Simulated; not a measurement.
# TlF: a line through an energy map

One line of a two-coordinate grid on TlF (I4/mmm, No. 139; 2 atoms in the cell): lattice constant c is varied, at lattice constant a (and b) = 4.047 Å.

Program: an electronic-structure code. Level of theory: DFT PBE+D3(BJ), scalar-relativistic, plane waves, PAW. These are calculated values, not measurements.

72 further runs of the same task are left out: 72 set aside as unsound or not needed.

### 1 The system as given

Symmetry: Fm-3m, No. 225, cubic system. The conventional cell has a = 5.976 Å, b = 5.976 Å, c = 5.976 Å, α = 90.00°, β = 90.00°, γ = 90.00°. Tl (site symmetry m-3m) has 6 F at 2.99 Å as nearest neighbours. Around F (site symmetry m-3m) lie 6 Tl at 2.99 Å.

Coordinates:

```cif
data_structure
_symmetry_space_group_name_H-M 'P 1'
_symmetry_Int_Tables_number 1
_cell_length_a 4.2257
_cell_length_b 4.2257
_cell_length_c 4.2257
_cell_angle_alpha 120.016
_cell_angle_beta 120.016
_cell_angle_gamma 89.973
_cell_volume 53.34
loop_
_atom_site_label
_atom_site_type_symbol
_atom_site_fract_x
_atom_site_fract_y
_atom_site_fract_z
_atom_site_occupancy
Tl1 Tl 0.00000 0.00000 0.00000 1
F1 F 0.50000 0.50000 0.00000 1
```

This cell was relaxed beforehand with the same method: volume 26.67 Å³/atom, gap on the mesh 2.62 eV.

### 2 What is varied


First coordinate, lattice constant a (and b): 11 values from 3.929 to 4.520 Å. Second coordinate, lattice constant c: 11 values from 4.686 to 7.269 Å.

Nothing else is relaxed (symmetry fixes all fractional coordinates). Energies count from the relaxed crystal. Points are written as (first, second).

### 3 Point (4.047 Å, 4.686 Å)

Contents of input.yaml:

```yaml
crystal:
  lattice:
    - [-2.02365, 2.02365, 2.34315]
    - [2.02365, -2.02365, 2.34315]
    - [2.02365, 2.02365, -2.34315]
  atoms:
    - { symbol: Tl, position: [0.0, 0.0, 0.0] }
    - { symbol: F, position: [0.5, 0.5, 0.0] }
basis:
  ecutwfc: 520.0
kpoints:
  mp_grid: { grid: [8, 8, 8] }
hamiltonian:
  xc: pbe
  dispersion: d3bj
scf:
  occupations: { method: gaussian, width: 0.05 }
output:
  forces: true
  stress: true
  eigenvalues: true
```

Run with:

```
> dft run input.yaml --threads 1 --pin off --max-ram 2048MiB --backend cpu --events-out ev --progress --plain --runs-dir out
```

Log, cut to the lines that bear on the results:

```text
Warning: RAYON_NUM_THREADS=1 ignored (pool sized by the plan → 1); use --threads N
[...]
Pseudopotentials: kind: paw
Pseudopotential: Tl, paw, valence charge 13, recommended cutoff 420 eV (normal), Tl.paw
Pseudopotential: F, paw, valence charge 7, recommended cutoff 420 eV (normal), F.paw
Functional definition: PBE
[...]
Crystal: 2 atoms, lattice volume = 38.382 Å³
Basis set: ecut = 520 eV, 1041 PW (Γ), exchange–correlation on 60×60×60 points (8 copies of the dense FFT grid, shifted against one another)
Bands: 14, of which v1, the nominal top of the filled ones, is band 10 counted from 1 (9 counted from 0)
Symmetry: 16 space group operations
Space group: I4/mmm (ITA 139), of the structure as read, at distance tolerance 3.4e-5 Å
k-points: 59 of 512
[...]
SCF iter   1: F=—  HF=-12252.974126 eV  |F-HF|=—  |Δ(HF+E_count)|=         —  Δρ=2.26e-3  dr2=8.76e-4  ethr=1.77e-3  ⟨swp⟩=5.9  Hψ=4735  notcnv=0
[...]
SCF iter   6: F=-12252.973306 eV  HF=-12252.973306 eV  |F-HF|=2.19e-9  |Δ(HF+E_count)|=   5.37e-8  Δρ=3.56e-6  dr2=1.83e-9  ethr=1.79e-10  ⟨swp⟩=2.0  Hψ=2714  notcnv=0
[...]
SCF converged after 6 iterations
Free energy (F): -12252.973306 eV
[...]
E sigma→0 (E₀):  -12252.973306 eV
Fermi energy:    8.456230 eV
[...]
--- Forces (eV/Å), atoms counted from 1 ---
  atom   1  Tl    -0.00000000    -0.00000000     0.00000000
  atom   2  F      0.00000000     0.00000000     0.00000000
[...]
--- Stress (GPa, compression-positive) ---
        3.876773       0.000000       0.000000
        0.000000       3.876773       0.000000
        0.000000       0.000000      31.151975
  P = ⅓ Tr σ = 12.9685 GPa (129.685 kbar)
--- Band table (eV; the first three rows and the last of 59) ---
  k-point 0: bands = ["-14.8055", "-2.3775", "-2.3775", "-2.3731", "-2.3094", "-2.0359", "2.1320", "3.3097", "4.0348", "4.0348", "17.1113", "17.1113", "19.7608", "20.3841"]
[...]
```

Run time: 1.8 s. Hardware: 1 thread of Arm Neoverse V2, shared host; peak memory 0.32 GiB.

Energy on the map's scale: 267 meV/atom.

### 4 The run at (4.047 Å, 5.203 Å)

Changes to input.yaml since step 3:

```diff
@@ -2,5 +2,5 @@
   lattice:
-    - [-2.02365, 2.02365, 2.34315]
-    - [2.02365, -2.02365, 2.34315]
-    - [2.02365, 2.02365, -2.34315]
+    - [-2.02365, 2.02365, 2.6014]
+    - [2.02365, -2.02365, 2.6014]
+    - [2.02365, 2.02365, -2.6014]
   atoms:
```

Run with:

```
> dft run input.yaml --threads 1 --pin off --max-ram 2048MiB --backend cpu --events-out ev --progress --plain --runs-dir out
```

Log, cut to the lines that bear on the results:

```text
[...]
SCF converged after 6 iterations
Free energy (F): -12253.409894 eV
[...]
E sigma→0 (E₀):  -12253.409894 eV
Fermi energy:    6.797252 eV
[...]
--- Forces (eV/Å), atoms counted from 1 ---
  atom   1  Tl    -0.00000000    -0.00000000    -0.00000000
  atom   2  F      0.00000000    -0.00000000     0.00000000
[...]
--- Stress (GPa, compression-positive) ---
        0.514898      -0.000000      -0.000000
       -0.000000       0.514898       0.000000
       -0.000000       0.000000       6.336229
  P = ⅓ Tr σ = 2.4553 GPa (24.553 kbar)
--- Band table (eV; the first three rows and the last of 59) ---
  k-point 0: bands = ["-15.4375", "-3.7603", "-3.7603", "-3.7421", "-3.7006", "-3.5617", "0.8269", "2.8782", "3.1703", "3.1703", "15.2874", "15.2874", "16.6128", "18.0884"]
[...]
```

Run time: 1.9 s. Hardware: 1 thread of Arm Neoverse V2, shared host; peak memory 0.33 GiB.

Energy on the map's scale: 48 meV/atom.

### 5 The run at (4.047 Å, 5.461 Å)

Changes to input.yaml since step 4:

```diff
@@ -2,5 +2,5 @@
   lattice:
-    - [-2.02365, 2.02365, 2.6014]
-    - [2.02365, -2.02365, 2.6014]
-    - [2.02365, 2.02365, -2.6014]
+    - [-2.02365, 2.02365, 2.7305]
+    - [2.02365, -2.02365, 2.7305]
+    - [2.02365, 2.02365, -2.7305]
   atoms:
```

Run with:

```
> dft run input.yaml --threads 1 --pin off --max-ram 2048MiB --backend cpu --events-out ev --progress --plain --runs-dir out
```

Log, cut to the lines that bear on the results:

```text
Warning: RAYON_NUM_THREADS=1 ignored (pool sized by the plan → 1); use --threads N
[...]
Pseudopotentials: kind: paw
Pseudopotential: Tl, paw, valence charge 13, recommended cutoff 420 eV (normal), Tl.paw
Pseudopotential: F, paw, valence charge 7, recommended cutoff 420 eV (normal), F.paw
Functional definition: PBE
[...]
Crystal: 2 atoms, lattice volume = 44.727 Å³
Basis set: ecut = 520 eV, 1211 PW (Γ), exchange–correlation on 60×60×60 points (8 copies of the dense FFT grid, shifted against one another)
Bands: 14, of which v1, the nominal top of the filled ones, is band 10 counted from 1 (9 counted from 0)
Symmetry: 16 space group operations
Space group: I4/mmm (ITA 139), of the structure as read, at distance tolerance 3.5e-5 Å
k-points: 59 of 512
[...]
SCF iter   1: F=—  HF=-12253.463871 eV  |F-HF|=—  |Δ(HF+E_count)|=         —  Δρ=9.99e-4  dr2=2.92e-4  ethr=1.77e-3  ⟨swp⟩=6.0  Hψ=4670  notcnv=0
[...]
SCF iter   6: F=-12253.463124 eV  HF=-12253.463124 eV  |F-HF|=2.88e-8  |Δ(HF+E_count)|=   4.18e-7  Δρ=6.60e-6  dr2=6.83e-9  ethr=5.00e-10  ⟨swp⟩=5.0  Hψ=3416  notcnv=0
WARN: dispersion: an atom stands within reach of a switch of its C6 between two reference coordination numbers of its element: through that C6 alone, e_disp changes by 0.025 eV or more while the distances to its neighbours run over a stretch of 0.05 Å that contains this geometry (sites [...]
SCF converged after 6 iterations
Free energy (F): -12253.463124 eV
[...]
E sigma→0 (E₀):  -12253.463124 eV
Fermi energy:    6.154806 eV
[...]
--- Forces (eV/Å), atoms counted from 1 ---
  atom   1  Tl    -0.00000000    -0.00000000     0.00000000
  atom   2  F      0.00000000    -0.00000000     0.00000000
[...]
--- Stress (GPa, compression-positive) ---
        1.082031      -0.000000      -0.000000
       -0.000000       1.082031      -0.000000
       -0.000000      -0.000000       3.381872
  P = ⅓ Tr σ = 1.8486 GPa (18.486 kbar)
--- Band table (eV; the first three rows and the last of 59) ---
  k-point 0: bands = ["-15.7604", "-4.3547", "-4.3547", "-4.3480", "-4.2727", "-4.2095", "0.3190", "2.6399", "2.7701", "2.7701", "14.5197", "14.5197", "15.1226", "17.4163"]
[...]
```

Wall time 2.2 s (1 thread of Arm Neoverse V2, shared host); peak memory 0.33 GiB.

That is 22 meV/atom from the zero.

### 6 Point (4.047 Å, 5.719 Å)

Changes to input.yaml since step 5:

```diff
@@ -2,5 +2,5 @@
   lattice:
-    - [-2.02365, 2.02365, 2.7305]
-    - [2.02365, -2.02365, 2.7305]
-    - [2.02365, 2.02365, -2.7305]
+    - [-2.02365, 2.02365, 2.85965]
+    - [2.02365, -2.02365, 2.85965]
+    - [2.02365, 2.02365, -2.85965]
   atoms:
```

Run with:

```
> dft run input.yaml --threads 1 --pin off --max-ram 2048MiB --backend cpu --events-out ev --progress --plain --runs-dir out
```

Log, cut to the lines that bear on the results:

```text
Warning: RAYON_NUM_THREADS=1 ignored (pool sized by the plan → 1); use --threads N
[...]
Pseudopotentials: kind: paw
Pseudopotential: Tl, paw, valence charge 13, recommended cutoff 420 eV (normal), Tl.paw
Pseudopotential: F, paw, valence charge 7, recommended cutoff 420 eV (normal), F.paw
Functional definition: PBE
[...]
Crystal: 2 atoms, lattice volume = 46.843 Å³
Basis set: ecut = 520 eV, 1243 PW (Γ), exchange–correlation on 64×64×64 points (8 copies of the dense FFT grid, shifted against one another)
Bands: 14, of which v1, the nominal top of the filled ones, is band 10 counted from 1 (9 counted from 0)
Symmetry: 16 space group operations
Space group: I4/mmm (ITA 139), of the structure as read, at distance tolerance 3.6e-5 Å
k-points: 59 of 512
[...]
SCF iter   1: F=—  HF=-12253.505663 eV  |F-HF|=—  |Δ(HF+E_count)|=         —  Δρ=1.11e-3  dr2=6.53e-4  ethr=1.77e-3  ⟨swp⟩=6.0  Hψ=4666  notcnv=0
[...]
SCF iter   6: F=-12253.504822 eV  HF=-12253.504822 eV  |F-HF|=8.68e-10  |Δ(HF+E_count)|=   1.43e-7  Δρ=1.60e-6  dr2=7.69e-10  ethr=1.07e-10  ⟨swp⟩=1.0  Hψ=2478  notcnv=0
WARN: dispersion: an atom stands within reach of a switch of its C6 between two reference coordination numbers of its element: through that C6 alone, e_disp changes by 0.025 eV or more while the distances to its neighbours run over a stretch of 0.05 Å that contains this geometry (sites [...]
SCF converged after 6 iterations
Free energy (F): -12253.504822 eV
[...]
E sigma→0 (E₀):  -12253.504822 eV
Fermi energy:    5.606532 eV
[...]
--- Forces (eV/Å), atoms counted from 1 ---
  atom   1  Tl    -0.00000000     0.00000000     0.00000000
  atom   2  F      0.00000000    -0.00000000    -0.00000000
[...]
--- Stress (GPa, compression-positive) ---
        0.120123       0.000000       0.000000
        0.000000       0.120123       0.000000
        0.000000       0.000000       0.147393
  P = ⅓ Tr σ = 0.1292 GPa (1.292 kbar)
--- Band table (eV; the first three rows and the last of 59) ---
  k-point 0: bands = ["-16.0752", "-4.8921", "-4.8921", "-4.8920", "-4.7916", "-4.7906", "-0.1224", "2.3921", "2.3940", "2.3940", "13.8296", "13.8296", "13.8388", "16.8303"]
[...]
```

Run time: 2.3 s. Hardware: 1 thread of Arm Neoverse V2, shared host; peak memory 0.34 GiB.

On the map this point reads 0.8 meV/atom.

### 7 Point (4.047 Å, 5.977 Å)

Changes to input.yaml since step 6:

```diff
@@ -2,5 +2,5 @@
   lattice:
-    - [-2.02365, 2.02365, 2.85965]
-    - [2.02365, -2.02365, 2.85965]
-    - [2.02365, 2.02365, -2.85965]
+    - [-2.02365, 2.02365, 2.9887434725]
+    - [2.02365, -2.02365, 2.9887434725]
+    - [2.02365, 2.02365, -2.9887434725]
   atoms:
```

Run with:

```
> dft run input.yaml --threads 1 --pin off --max-ram 2048MiB --backend cpu --events-out ev --progress --plain --runs-dir out
```

Log, cut to the lines that bear on the results:

```text
[...]
SCF converged after 6 iterations
Free energy (F): -12253.484354 eV
[...]
E sigma→0 (E₀):  -12253.484354 eV
Fermi energy:    5.134261 eV
[...]
--- Forces (eV/Å), atoms counted from 1 ---
  atom   1  Tl    -0.00000000     0.00000000    -0.00000000
  atom   2  F      0.00000000    -0.00000000     0.00000000
[...]
--- Stress (GPa, compression-positive) ---
       -1.326481      -0.000000      -0.000000
       -0.000000      -1.326481       0.000000
       -0.000000       0.000000      -2.209599
  P = ⅓ Tr σ = -1.6209 GPa (-16.209 kbar)
--- Band table (eV; the first three rows and the last of 59) ---
  k-point 0: bands = ["-16.3785", "-5.3817", "-5.3785", "-5.3785", "-5.3123", "-5.2625", "-0.5111", "2.0415", "2.0415", "2.1378", "12.7253", "13.2071", "13.2071", "16.3167"]
[...]
```

It took 2.4 s on 1 thread of Arm Neoverse V2, shared host; peak memory 0.33 GiB.

That is 11 meV/atom from the zero.

### 8 Grid point (4.047 Å, 6.236 Å)

Changes to input.yaml since step 7:

```diff
@@ -2,5 +2,5 @@
   lattice:
-    - [-2.02365, 2.02365, 2.9887434725]
-    - [2.02365, -2.02365, 2.9887434725]
-    - [2.02365, 2.02365, -2.9887434725]
+    - [-2.02365, 2.02365, 3.11785]
+    - [2.02365, -2.02365, 3.11785]
+    - [2.02365, 2.02365, -3.11785]
   atoms:
```

Run with:

```
> dft run input.yaml --threads 1 --pin off --max-ram 2048MiB --backend cpu --events-out ev --progress --plain --runs-dir out
```

Log, cut to the lines that bear on the results:

```text
[...]
SCF converged after 6 iterations
Free energy (F): -12253.459099 eV
[...]
E sigma→0 (E₀):  -12253.459099 eV
Fermi energy:    4.722804 eV
[...]
--- Forces (eV/Å), atoms counted from 1 ---
  atom   1  Tl     0.00000000     0.00000000    -0.00000000
  atom   2  F      0.00000000    -0.00000000    -0.00000000
[...]
--- Stress (GPa, compression-positive) ---
        0.823605      -0.000000      -0.000000
       -0.000000       0.823605      -0.000000
       -0.000000       0.000000      -1.443044
  P = ⅓ Tr σ = 0.0681 GPa (0.681 kbar)
--- Band table (eV; the first three rows and the last of 59) ---
  k-point 0: bands = ["-16.6689", "-5.8241", "-5.8197", "-5.8197", "-5.7821", "-5.6910", "-0.8573", "1.7112", "1.7112", "1.8804", "11.7500", "12.6435", "12.6435", "15.6816"]
[...]
```

Wall time 2.6 s (1 thread of Arm Neoverse V2, shared host); peak memory 0.34 GiB.

Energy on the map's scale: 24 meV/atom.

### 9 Grid point (4.047 Å, 6.494 Å)

Changes to input.yaml since step 8:

```diff
@@ -2,5 +2,5 @@
   lattice:
-    - [-2.02365, 2.02365, 3.11785]
-    - [2.02365, -2.02365, 3.11785]
-    - [2.02365, 2.02365, -3.11785]
+    - [-2.02365, 2.02365, 3.24695]
+    - [2.02365, -2.02365, 3.24695]
+    - [2.02365, 2.02365, -3.24695]
   atoms:
```

Run with:

```
> dft run input.yaml --threads 1 --pin off --max-ram 2048MiB --backend cpu --events-out ev --progress --plain --runs-dir out
```

Log, cut to the lines that bear on the results:

```text
Warning: RAYON_NUM_THREADS=1 ignored (pool sized by the plan → 1); use --threads N
[...]
Pseudopotentials: kind: paw
Pseudopotential: Tl, paw, valence charge 13, recommended cutoff 420 eV (normal), Tl.paw
Pseudopotential: F, paw, valence charge 7, recommended cutoff 420 eV (normal), F.paw
Functional definition: PBE
[...]
Crystal: 2 atoms, lattice volume = 53.187 Å³
Basis set: ecut = 520 eV, 1453 PW (Γ), exchange–correlation on 72×72×72 points (8 copies of the dense FFT grid, shifted against one another)
Bands: 14, of which v1, the nominal top of the filled ones, is band 10 counted from 1 (9 counted from 0)
Symmetry: 16 space group operations
Space group: I4/mmm (ITA 139), of the structure as read, at distance tolerance 3.8e-5 Å
k-points: 59 of 512
[...]
SCF iter   1: F=—  HF=-12253.445461 eV  |F-HF|=—  |Δ(HF+E_count)|=         —  Δρ=1.33e-3  dr2=8.54e-4  ethr=1.77e-3  ⟨swp⟩=6.1  Hψ=4675  notcnv=0
[...]
SCF iter   6: F=-12253.444541 eV  HF=-12253.444541 eV  |F-HF|=9.32e-9  |Δ(HF+E_count)|=   8.66e-8  Δρ=3.80e-6  dr2=4.74e-9  ethr=1.75e-10  ⟨swp⟩=2.0  Hψ=2875  notcnv=0
WARN: dispersion: an atom stands within reach of a switch of its C6 between two reference coordination numbers of its element: through that C6 alone, e_disp changes by 0.025 eV or more while the distances to its neighbours run over a stretch of 0.05 Å that contains this geometry (sites [...]
SCF converged after 6 iterations
Free energy (F): -12253.444541 eV
[...]
E sigma→0 (E₀):  -12253.444541 eV
Fermi energy:    4.360419 eV
[...]
--- Forces (eV/Å), atoms counted from 1 ---
  atom   1  Tl     0.00000000     0.00000000     0.00000000
  atom   2  F      0.00000000    -0.00000000     0.00000000
[...]
--- Stress (GPa, compression-positive) ---
        3.051675       0.000000       0.000000
        0.000000       3.051675       0.000000
        0.000000       0.000000      -0.990963
  P = ⅓ Tr σ = 1.7041 GPa (17.041 kbar)
--- Band table (eV; the first three rows and the last of 59) ---
  k-point 0: bands = ["-16.9459", "-6.2250", "-6.2208", "-6.2208", "-6.2063", "-6.0816", "-1.1688", "1.4017", "1.4017", "1.6226", "10.8879", "12.1317", "12.1317", "14.5472"]
[...]
```

Wall time 3 s (1 thread of Arm Neoverse V2, shared host); peak memory 0.35 GiB.

Energy on the map's scale: 31 meV/atom.

### 10 The run at (4.047 Å, 6.752 Å)

Changes to input.yaml since step 9:

```diff
@@ -2,5 +2,5 @@
   lattice:
-    - [-2.02365, 2.02365, 3.24695]
-    - [2.02365, -2.02365, 3.24695]
-    - [2.02365, 2.02365, -3.24695]
+    - [-2.02365, 2.02365, 3.3761]
+    - [2.02365, -2.02365, 3.3761]
+    - [2.02365, 2.02365, -3.3761]
   atoms:
```

Run with:

```
> dft run input.yaml --threads 1 --pin off --max-ram 2048MiB --backend cpu --events-out ev --progress --plain --runs-dir out
```

Log, cut to the lines that bear on the results:

```text
[...]
SCF converged after 6 iterations
Free energy (F): -12253.428002 eV
[...]
E sigma→0 (E₀):  -12253.428002 eV
Fermi energy:    4.037786 eV
[...]
--- Forces (eV/Å), atoms counted from 1 ---
  atom   1  Tl     0.00000000    -0.00000000     0.00000000
  atom   2  F      0.00000000    -0.00000000     0.00000000
[...]
--- Stress (GPa, compression-positive) ---
        2.632471       0.000000       0.000000
        0.000000       2.632471       0.000000
        0.000000       0.000000      -1.596085
  P = ⅓ Tr σ = 1.2230 GPa (12.230 kbar)
--- Band table (eV; the first three rows and the last of 59) ---
  k-point 0: bands = ["-17.2098", "-6.5905", "-6.5898", "-6.5866", "-6.5866", "-6.4389", "-1.4519", "1.1113", "1.1113", "1.3671", "10.1184", "11.6656", "11.6656", "13.4917"]
[...]
```

Wall time 3 s (1 thread of Arm Neoverse V2, shared host); peak memory 0.35 GiB.

That is 39 meV/atom from the zero.

### 11 Grid point (4.047 Å, 7.269 Å)

Changes to input.yaml since step 10:

```diff
@@ -2,5 +2,5 @@
   lattice:
-    - [-2.02365, 2.02365, 3.3761]
-    - [2.02365, -2.02365, 3.3761]
-    - [2.02365, 2.02365, -3.3761]
+    - [-2.02365, 2.02365, 3.6343]
+    - [2.02365, -2.02365, 3.6343]
+    - [2.02365, 2.02365, -3.6343]
   atoms:
```

Run with:

```
> dft run input.yaml --threads 1 --pin off --max-ram 2048MiB --backend cpu --events-out ev --progress --plain --runs-dir out
```

Log, cut to the lines that bear on the results:

```text
Warning: RAYON_NUM_THREADS=1 ignored (pool sized by the plan → 1); use --threads N
[...]
Pseudopotentials: kind: paw
Pseudopotential: Tl, paw, valence charge 13, recommended cutoff 420 eV (normal), Tl.paw
Pseudopotential: F, paw, valence charge 7, recommended cutoff 420 eV (normal), F.paw
Functional definition: PBE
[...]
Crystal: 2 atoms, lattice volume = 59.532 Å³
Basis set: ecut = 520 eV, 1621 PW (Γ), exchange–correlation on 72×72×72 points (8 copies of the dense FFT grid, shifted against one another)
Bands: 14, of which v1, the nominal top of the filled ones, is band 10 counted from 1 (9 counted from 0)
Symmetry: 16 space group operations
Space group: I4/mmm (ITA 139), of the structure as read, at distance tolerance 3.9e-5 Å
k-points: 59 of 512
[...]
SCF iter   1: F=—  HF=-12253.373257 eV  |F-HF|=—  |Δ(HF+E_count)|=         —  Δρ=1.27e-3  dr2=4.99e-4  ethr=1.77e-3  ⟨swp⟩=6.1  Hψ=4754  notcnv=0
[...]
SCF iter   6: F=-12253.372296 eV  HF=-12253.372296 eV  |F-HF|=8.50e-9  |Δ(HF+E_count)|=   2.38e-7  Δρ=3.46e-6  dr2=3.76e-9  ethr=2.97e-10  ⟨swp⟩=2.1  Hψ=3009  notcnv=0
WARN: dispersion: an atom stands within reach of a switch of its C6 between two reference coordination numbers of its element: through that C6 alone, e_disp changes by 0.025 eV or more while the distances to its neighbours run over a stretch of 0.05 Å that contains this geometry (sites [...]
SCF converged after 6 iterations
Free energy (F): -12253.372296 eV
[...]
E sigma→0 (E₀):  -12253.372296 eV
Fermi energy:    3.485290 eV
[...]
--- Forces (eV/Å), atoms counted from 1 ---
  atom   1  Tl     0.00000000    -0.00000000    -0.00000000
  atom   2  F      0.00000000     0.00000000     0.00000000
[...]
--- Stress (GPa, compression-positive) ---
       -0.281172       0.000000      -0.000000
        0.000000      -0.281172       0.000000
       -0.000000       0.000000      -2.390302
  P = ⅓ Tr σ = -0.9842 GPa (-9.842 kbar)
--- Band table (eV; the first three rows and the last of 59) ---
  k-point 0: bands = ["-17.6991", "-7.2581", "-7.2280", "-7.2280", "-7.2280", "-7.0675", "-1.9498", "0.5830", "0.5830", "0.8721", "8.7994", "10.8516", "10.8516", "11.6608"]
[...]
```

Wall time 3.1 s (1 thread of Arm Neoverse V2, shared host); peak memory 0.35 GiB.

Energy on the map's scale: 67 meV/atom.

### 12 Results

| lattice constant c (Å) | step | energy (meV/atom) | slope (meV/atom per Å) | pressure (GPa) | band gap on the k-mesh (eV) |
| --- | --- | --- | --- | --- | --- |
| 4.686 | 3 | 267 | −796 | 13.0 | 1.16 |
| 4.945 | – | 117 | −395 | 6.5 | 1.61 |
| 5.203 | 4 | 48 | −162 | 2.5 | 1.92 |
| 5.461 | 5 | 22 | −86 | 1.8 | 2.15 |
| 5.719 | 6 | 0.8 | −4 | 0.1 | 2.30 |
| 5.977 | 7 | 11 | 56 | −1.6 | 2.42 |
| 6.236 | 8 | 24 | 37 | 0.1 | 2.50 |
| 6.494 | 9 | 31 | 25 | 1.7 | 2.57 |
| 6.752 | 10 | 39 | 41 | 1.2 | 2.63 |
| 7.010 | – | 52 | 56 | 0.0 | 2.69 |
| 7.269 | 11 | 67 | 61 | −1.0 | 2.74 |

Energies count from the relaxed crystal. Rows without a step come from runs not printed here or follow by symmetry. Slopes come from the forces (and the stress, where the cell changes), not from differences of energies.

**Reading.** Along the line the energy is lowest at 5.719 Å, 0.8 meV/atom from the zero. The highest point computed, at 4.686 Å, lies 266 meV/atom above the lowest. This is one cut through a surface in two coordinates; the map's lowest point lies off it. These runs have no spin-orbit coupling; with Tl it would split and shift bands. Near these geometries the D3 coefficients change with coordination, as the log warns; steps in energy, slope or pressure can stem from that.

The gaps are Kohn-Sham values of a semilocal functional, not quasiparticle or optical gaps. Such gaps usually fall short of the measured ones; spin-orbit coupling, left out here, narrows gaps with Tl, so the two errors partly cancel.
